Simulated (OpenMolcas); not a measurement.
# Os⁵⁺ among point charges: CASSCF and CASPT2 levels and susceptibility, part 2 of 2

How does a field of 6 point charges split the states of Os⁵⁺, and what χT follows?

OpenMolcas 26.06; ANO-RCC-VDZP, DKH2, active space 3 electrons in 5 orbitals (5d), orbitals: per spin and parity. Surroundings: 6 point charges of -1 e arranged as an octahedron (Oh), 2.16 Å from the ion. The steps go on from the part before.

**6. CASPT2: IPEA 0.25, imaginary shift 0.1 (closed shells correlated: 5s 5p)**

a.inp

```
>>> COPY JOB001 $Project.JobIph
&CASPT2
Multistate=10 1 2 3 4 5 6 7 8 9 10
NoMult
Frozen=14 16
IPEA=0.25
Imaginary=0.1
MaxIter=60
WThr=0.0 0.3 0.05
PrWF=0.5
NoMix
>>> COPY JOB002 $Project.JobIph
&CASPT2
Multistate=40 1 2 3 4 5 6 7 8 9 10 11 12 13 14 15 16 17 18 19 20 21 22
23 24 25 26 27 28 29 30 31 32 33 34 35 36 37 38 39 40
NoMult
Frozen=14 16
IPEA=0.25
Imaginary=0.1
MaxIter=60
WThr=0.0 0.3 0.05
PrWF=0.5
NoMix
```

Standard output:

```text
Orbital specifications:
      -----------------------

      Symmetry species                           1   2
                                                ag  au
      Frozen orbitals                           14  16
      Inactive orbitals                          1   3
      Active orbitals                            5   0
      Secondary orbitals                        16  13
      Deleted orbitals                           0   0
      Number of basis functions                 36  32
Type of calculation                        SS-CASPT2
      Fock operator                              state-specific
      IPEA shift                                 0.25
      Real shift                                 0.00
      Imaginary shift                            0.10
      The input orbitals will be transformed to quasi-canonical
Reference energy:      -17239.6224587231
      E2 (Non-variational):      -0.1670255824
      Shift correction:          -0.0000494772
      E2 (Variational):          -0.1670750596
      Total energy:          -17239.7895337826
      Residual norm:              0.0000004815
      Reference weight:           0.97320
      Contributions to the CASPT2 correlation energy
      Active & Virtual Only:         -0.0091682910
      One Inactive Excited:          -0.0751181036
      Two Inactive Excited:          -0.0827391878
Reference energy:      -17239.6073275378
      E2 (Non-variational):      -0.1684768865
      Shift correction:          -0.0000514088
      E2 (Variational):          -0.1685282953
      Total energy:          -17239.7758558332
      Residual norm:              0.0000008053
      Reference weight:           0.97262
      Contributions to the CASPT2 correlation energy
      Active & Virtual Only:         -0.0095398999
      One Inactive Excited:          -0.0758567712
      Two Inactive Excited:          -0.0830802155
::    CASPT2 Root  1     Total energy: -17239.78953378
::    CASPT2 Root  2     Total energy: -17239.77585583
::    CASPT2 Root  3     Total energy: -17239.77553461
::    CASPT2 Root  4     Total energy: -17239.77548894
::    CASPT2 Root  5     Total energy: -17239.76330162
::    CASPT2 Root  6     Total energy: -17239.76334807
::    CASPT2 Root  7     Total energy: -17239.76409835
::    CASPT2 Root  8     Total energy: -17239.71704579
::    CASPT2 Root  9     Total energy: -17239.71691057
::    CASPT2 Root 10     Total energy: -17239.71715437
Orbital specifications:
      -----------------------

      Symmetry species                           1   2
                                                ag  au
      Frozen orbitals                           14  16
      Inactive orbitals                          1   3
      Active orbitals                            5   0
      Secondary orbitals                        16  13
      Deleted orbitals                           0   0
      Number of basis functions                 36  32
Type of calculation                        SS-CASPT2
      Fock operator                              state-specific
      IPEA shift                                 0.25
      Real shift                                 0.00
      Imaginary shift                            0.10
      The input orbitals will be transformed to quasi-canonical
Reference energy:      -17239.5476408865
      E2 (Non-variational):      -0.1728199525
      Shift correction:          -0.0000669146
      E2 (Variational):          -0.1728868671
      Total energy:          -17239.7205277536
      Residual norm:              0.0000003794
      Reference weight:           0.97106
      Contributions to the CASPT2 correlation energy
      Active & Virtual Only:         -0.0120464905
      One Inactive Excited:          -0.0768019928
      Two Inactive Excited:          -0.0839714692
Reference energy:      -17239.5476408864
      E2 (Non-variational):      -0.1730414863
      Shift correction:          -0.0000672086
      E2 (Variational):          -0.1731086949
      Total energy:          -17239.7207495813
      Residual norm:              0.0000003802
      Reference weight:           0.97098
      Contributions to the CASPT2 correlation energy
      Active & Virtual Only:         -0.0120457251
      One Inactive Excited:          -0.0770230801
      Two Inactive Excited:          -0.0839726811
::    CASPT2 Root  1     Total energy: -17239.72052775
::    CASPT2 Root  2     Total energy: -17239.72074958
::    CASPT2 Root  3     Total energy: -17239.71837099
::    CASPT2 Root  4     Total energy: -17239.71832059
::    CASPT2 Root  5     Total energy: -17239.71834919
::    CASPT2 Root  6     Total energy: -17239.71427104
::    CASPT2 Root  7     Total energy: -17239.71007648
::    CASPT2 Root  8     Total energy: -17239.71010573
::    CASPT2 Root  9     Total energy: -17239.71015740
::    CASPT2 Root 10     Total energy: -17239.69838925
::    CASPT2 Root 11     Total energy: -17239.69864564
::    CASPT2 Root 12     Total energy: -17239.69856602
::    CASPT2 Root 13     Total energy: -17239.69653951
::    CASPT2 Root 14     Total energy: -17239.69658481
::    CASPT2 Root 15     Total energy: -17239.69659374
::    CASPT2 Root 16     Total energy: -17239.69058222
::    CASPT2 Root 17     Total energy: -17239.69081821
::    CASPT2 Root 18     Total energy: -17239.68790302
::    CASPT2 Root 19     Total energy: -17239.68790765
::    CASPT2 Root 20     Total energy: -17239.68799943
::    CASPT2 Root 21     Total energy: -17239.68054774
::    CASPT2 Root 22     Total energy: -17239.68045580
::    CASPT2 Root 23     Total energy: -17239.68053440
::    CASPT2 Root 24     Total energy: -17239.67842318
::    CASPT2 Root 25     Total energy: -17239.67844492
::    CASPT2 Root 26     Total energy: -17239.67846158
::    CASPT2 Root 27     Total energy: -17239.66758182
::    CASPT2 Root 28     Total energy: -17239.66747803
::    CASPT2 Root 29     Total energy: -17239.64032045
::    CASPT2 Root 30     Total energy: -17239.63794473
```

This run: 4.5 s of run time, 1 thread of Intel Xeon Platinum 8559C (Emerald Rapids), shared host.

SS-CASPT2: lowest energy less the reference's lowest, -0.1671 hartree; reference weights 0.967 to 0.973.

States without spin-orbit coupling:

```
state  degeneracy  E (cm-1)  free-ion L (%)
  4A2           1         0         F (100)
  4T2           3      3052         F (100)
  4T1           3      5696          F (99)
   2E           2     15121          G (80)
  2T1           3     15624          G (77)
  4T1           3     15911          P (99)
  2A1           1     16518         G (100)
  2T2           3     17431          G (93)
  2T1           3     19972          H (53)
  2T2           3     20403          H (79)
   2E           2     21691          H (60)
  2T1           3     22298          P (50)
  2T1           3     23927          H (83)
  2T2           3     24382          D (74)
   2E           2     26777          D (54)
  2A2           1     32749         F (100)
  2T2           3     33269          F (98)
  2T1           3     34335          F (98)
   2E           2     51083         D (100)
  2T2           3     52122          D (98)
```

With spin-orbit coupling:

```
E (cm-1)  Degeneracy  Label  2S+1               g
       0           4     Γ8     4                
    7080           4     Γ8     4                
    8250           2     Γ7     4  1.08 1.08 1.08
   12720           2     Γ6     4  2.87 2.87 2.87
   12890           4     Γ8     4                
   13690           2     Γ7     4  2.96 2.96 2.96
   15450           4     Γ8     4                
   16170           4     Γ8     4                
   17520           2     Γ6     4  4.32 4.32 4.32
   17980           4     Γ8     4                
   19050           2     Γ6     4  2.12 2.12 2.12
   24960           4     Γ8     2                
   25130           2     Γ6     2  1.74 1.74 1.74
   26450           2     Γ7     2  2.72 2.72 2.72
   26680           4     Γ8     2                
   27210           4     Γ8     2                
   27670           2     Γ6     2  3.44 3.44 3.44
   27680           2     Γ7     4  2.57 2.57 2.57
   27860           4     Γ8     4                
   32460           4     Γ8     2                
   33260           2     Γ6     2  1.26 1.26 1.26
   34670           4     Γ8     2                
   35000           2     Γ7     2  3.83 3.83 3.83
   36030           4     Γ8     2
```

Powder χT (cm³ K/mol): 0.10 at 2 K, 0.10 at 5 K, 0.10 at 10 K, 0.10 at 20 K, 0.10 at 50 K, 0.11 at 100 K, 0.11 at 150 K, 0.11 at 200 K, 0.12 at 250 K, 0.12 at 300 K.

**7. The methods side by side**

A. CASSCF
B. SS-CASPT2, IPEA 0.25, imaginary shift 0.1 (closed shells correlated: 5s 5p)

```
method  ground state  first state of that spin (cm-1)  first gap with spin-orbit (cm-1)  χT at 300 K
     A           4A2                         4T2 3321                            6911.1         0.12
     B           4A2                         4T2 3052                            7075.3         0.12
```

**8. Outcome**

What follows sums up all 2 parts.

| quantity | value |
| --- | --- |
| method | SS-CASPT2, IPEA 0.25, imaginary shift 0.1 (closed shells correlated: 5s 5p) |
| spin-free ground state | 4A2, 1-fold in its orbital part |
| first state of the same spin within the active space | 4T2 at 3050 cm⁻¹ |
| lowest level | 4-fold Γ8 |
| next level | 7075.3 cm⁻¹ |
| χT at 300 K | 0.12 cm³ K/mol |
| effective moment at 300 K | 0.98 μB |

Cost by method:

```
                                              method  time of its own steps  time with the reference
                                           A. CASSCF                   10 s                     10 s
B. SS-CASPT2, IPEA 0.25, imaginary shift 0.1, +5s 5p                  4.5 s                     15 s
```

Times are of one thread on a shared host.

What this shows: The spin-free ground state (4A2) comes to 100 % from free-ion F terms and keeps the highest spin of the shell. χT at 300 K is 0.12, against 1.88 cm³ K/mol for the spin alone, so spin-orbit coupling lowers it. CASPT2 does not keep the components of a term degenerate, and the means are used. The field of point charges can differ much from that of real complexes. Point charges carry no covalency, so the field is a model and not that of real ligands.
